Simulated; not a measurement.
# BeSe− (doublet): RPA-PBE over vertical spin and charge gaps, aug-cc-pVDZ

Aim: run BeSe− (doublet) with these functionals over vertical spin and charge gaps, and hold them against the top wave-function level at the same points.

Program: an electronic-structure code, Gaussian basis. Level of theory: aug-cc-pVDZ, all electrons in the functionals, frozen cores in the correlation of double hybrids and RPA. These are calculated values, not measurements.

To be run: RPA-PBE, at charge -1, doublet; charge -1, quartet; charge 0, singlet; charge 0, triplet.

20 further runs of the same task are left out: 9 for a known fault of the program, 6 that didn't finish, 5 set aside as unsound or not needed. Runs told in other sessions of the task aren't counted.

## Step 1: The geometry

The geometry is a PBE0/def2-TZVPD stationary point (not a proven minimum). No spin-orbit coupling is included. The filled d shell of Se may be among the frozen orbitals whatever the setting's name suggests.

2 atoms, charge -1, spin multiplicity 2.

Atoms are counted from 1 here; the program's logs count them from 0.

Bond lengths: Se1–Be2 1.949 Å.

No dispersion term is added.

The geometry shown and the zero of energy belong to the point charge -1, doublet. The yardstick, UCCSDT(Q), and other wave-function levels (R restricted, U unrestricted, valence and pair active spaces) come from earlier runs.

## Step 2: RPA-PBE, charge -1, doublet

Contents of in.yaml:

```yaml
crystal:
  periodic: [false, false, false]
  atoms:
    - {symbol: Se, position_ang: [0.000000, 0.000000, 0.000000]}
    - {symbol: Be, position_ang: [0.000000, 0.000000, 1.948600]}
basis:
  gaussian: {orbitals: aug-cc-pVDZ}
total_charge: -1
magnetization: {spin_polarized: true, initial_magnetization: 1}
hamiltonian: {xc: {name: PBE}}
correlation: {method: rpa, electrons: outside_noble_gas}
```

Run with:

```
> dft run in.yaml --threads 1 --pin off --events-out ev --progress --plain --max-ram 2393MiB
```

Standard output:

```text
Functional definition: PBE
  name "PBE"
  cite "Perdew, Burke & Ernzerhof, Phys. Rev. Lett. 77, 3865 (1996) doi:10.1103/PhysRevLett.77.3865"
  parent pbe
  parameter kappa = 0.804
  parameter beta = 0.06672455060314922
  exchange = pbe_x(kappa = kappa, mu = beta*pi^2/3)
  correlation = pbe_c(beta = beta)
619 factors; integrals over basis functions are off by at most 7.7e-4 eV
mean field evaluation 1: about -65739.4624 eV, gradient 1.5e1 eV
mean field evaluation 2: about -65739.4617 eV, gradient 1.5e1 eV
mean field evaluation 4: about -65740.7562 eV, gradient 3.7e0 eV
mean field evaluation 8: about -65740.8845 eV, gradient 1.6e-1 eV
mean field evaluation 16: about -65740.8848 eV, gradient 1.4e-5 eV
mean field -65740.88479799 eV, -2415.9329555538 hartree, gradient 6.2e-7 eV, S^2 0.756642; 0 other end points of the search recorded, 0 dependent functions left out
15 core orbitals not correlated: weight in the atoms' cores, before any rotation towards them, 1.000 or more for the frozen orbitals, at most 0.000 for the correlated occupied ones
reference -65701.56016534 eV, -2414.4878019591 hartree; 5, 4 occupied and 39, 40 virtual orbitals, 619 factors
Total energy: -65708.85716632 eV, -2414.7559617990 hartree
```

Run time: 1.5 s. Hardware: 1 thread of AMD EPYC 9B14, shared host.

From the report: ⟨S²⟩ of the determinant 0.757 (pure doublet: 0.75).

## Step 3: RPA-PBE, charge -1, quartet

in.yaml: that of step 2 with these lines changed.

```diff
@@ -8,3 +8,3 @@
 total_charge: -1
-magnetization: {spin_polarized: true, initial_magnetization: 1}
+magnetization: {spin_polarized: true, initial_magnetization: 3}
 hamiltonian: {xc: {name: PBE}}
```

Same command.

Standard output (excerpt; [...] marks lines left out):

```text
Functional definition: PBE
  name "PBE"
  cite "Perdew, Burke & Ernzerhof, Phys. Rev. Lett. 77, 3865 (1996) doi:10.1103/PhysRevLett.77.3865"
  parent pbe
[...]
619 factors; integrals over basis functions are off by at most 7.7e-4 eV
[...]
mean field -65737.70077784 eV, -2415.8159449717 hartree, gradient 2.3e-6 eV, S^2 3.752536; 21 other end points of the search recorded, 0 dependent functions left out
15 core orbitals not correlated: weight in the atoms' cores, before any rotation towards them, 1.000 or more for the frozen orbitals, at most 0.000 for the correlated occupied ones
reference -65699.12323443 eV, -2414.3982464001 hartree; 6, 3 occupied and 38, 41 virtual orbitals, 619 factors
Total energy: -65705.69803676 eV, -2414.6398659291 hartree
```

It took 25 s on 1 thread of AMD EPYC 9B14, shared host.

From the report: ⟨S²⟩ of the determinant 3.753 (pure quartet: 3.75).

From charge -1, doublet: +72.9 kcal/mol.

## Step 4: RPA-PBE, charge 0, singlet

in.yaml: that of step 3 with these lines changed.

```diff
@@ -7,4 +7,3 @@
   gaussian: {orbitals: aug-cc-pVDZ}
-total_charge: -1
-magnetization: {spin_polarized: true, initial_magnetization: 3}
+magnetization: {spin_polarized: true, initial_magnetization: 0}
 hamiltonian: {xc: {name: PBE}}
```

Same command.

Standard output (excerpt; [...] marks lines left out):

```text
Functional definition: PBE
  name "PBE"
  cite "Perdew, Burke & Ernzerhof, Phys. Rev. Lett. 77, 3865 (1996) doi:10.1103/PhysRevLett.77.3865"
  parent pbe
[...]
619 factors; integrals over basis functions are off by at most 7.7e-4 eV
[...]
mean field -65738.45536610 eV, -2415.8436755788 hartree, gradient 1.1e-6 eV, S^2 0.000000; 15 other end points of the search recorded, 0 dependent functions left out
15 core orbitals not correlated: weight in the atoms' cores, before any rotation towards them, 1.000 or more for the frozen orbitals, at most 0.000 for the correlated occupied ones
reference -65699.07612057 eV, -2414.3965149978 hartree; 4, 4 occupied and 40, 40 virtual orbitals, 619 factors
Total energy: -65706.40563499 eV, -2414.6658696845 hartree
```

It took 11 s on 1 thread of AMD EPYC 9B14, shared host.

From the report: ⟨S²⟩ of the determinant 0.000 (pure singlet: 0.00).

From charge -1, doublet: +56.5 kcal/mol.

## Step 5: RPA-PBE, charge 0, triplet

in.yaml: that of step 4 with these lines changed.

```diff
@@ -7,3 +7,3 @@
   gaussian: {orbitals: aug-cc-pVDZ}
-magnetization: {spin_polarized: true, initial_magnetization: 0}
+magnetization: {spin_polarized: true, initial_magnetization: 2}
 hamiltonian: {xc: {name: PBE}}
```

The command is unchanged.

Standard output (excerpt; [...] marks lines left out):

```text
Functional definition: PBE
  name "PBE"
  cite "Perdew, Burke & Ernzerhof, Phys. Rev. Lett. 77, 3865 (1996) doi:10.1103/PhysRevLett.77.3865"
  parent pbe
[...]
619 factors; integrals over basis functions are off by at most 7.7e-4 eV
[...]
mean field -65737.72628810 eV, -2415.8168824566 hartree, gradient 2.4e-7 eV, S^2 2.002172; 2 other end points of the search recorded, 0 dependent functions left out
15 core orbitals not correlated: weight in the atoms' cores, before any rotation towards them, 1.000 or more for the frozen orbitals, at most 0.000 for the correlated occupied ones
reference -65699.70355493 eV, -2414.4195727852 hartree; 5, 3 occupied and 39, 41 virtual orbitals, 619 factors
Total energy: -65705.85000875 eV, -2414.6454507968 hartree
```

Wall time 2.1 s (1 thread of AMD EPYC 9B14, shared host).

From the report: ⟨S²⟩ of the determinant 2.002 (pure triplet: 2.00).

From charge -1, doublet: +69.3 kcal/mol.

## Step 6: Against the wave-function levels

The yardstick is UCCSDT(Q), where the cluster series has nearly closed. It comes from earlier runs at the same points. Energies in kcal/mol, counted from charge -1, doublet; blanks weren't run or aren't comparable.

| level | doublet to quartet | removing an electron (singlet) | removing an electron (triplet) |
| --- | --- | --- | --- |
| UCCSDT(Q) |  |  | 68.7 |
| RPA-PBE | 72.9 | 56.5 | 69.3 |

Largest miss and mean time a point (UCCSDT(Q) took 38 s a point; shared hosts):

| level | largest miss (kcal/mol) | where | time a point |
| --- | --- | --- | --- |
| RPA-PBE | +0.6 | removing an electron (triplet) | 9.9 s |

## Step 7: Summary of results

```
                                 quantity                                           value
removing an electron (triplet), UCCSDT(Q)                                   68.7 kcal/mol
                    largest miss, RPA-PBE  +0.6 kcal/mol (removing an electron (triplet))
```

In words: Misses are known at 1 of 3 points at best, and only functionals with that many are ranked. RPA-PBE strays by up to 0.6 kcal/mol, at removing an electron (triplet). Functionals and the yardstick converge differently with the basis, so part of each miss in aug-cc-pVDZ is the basis.
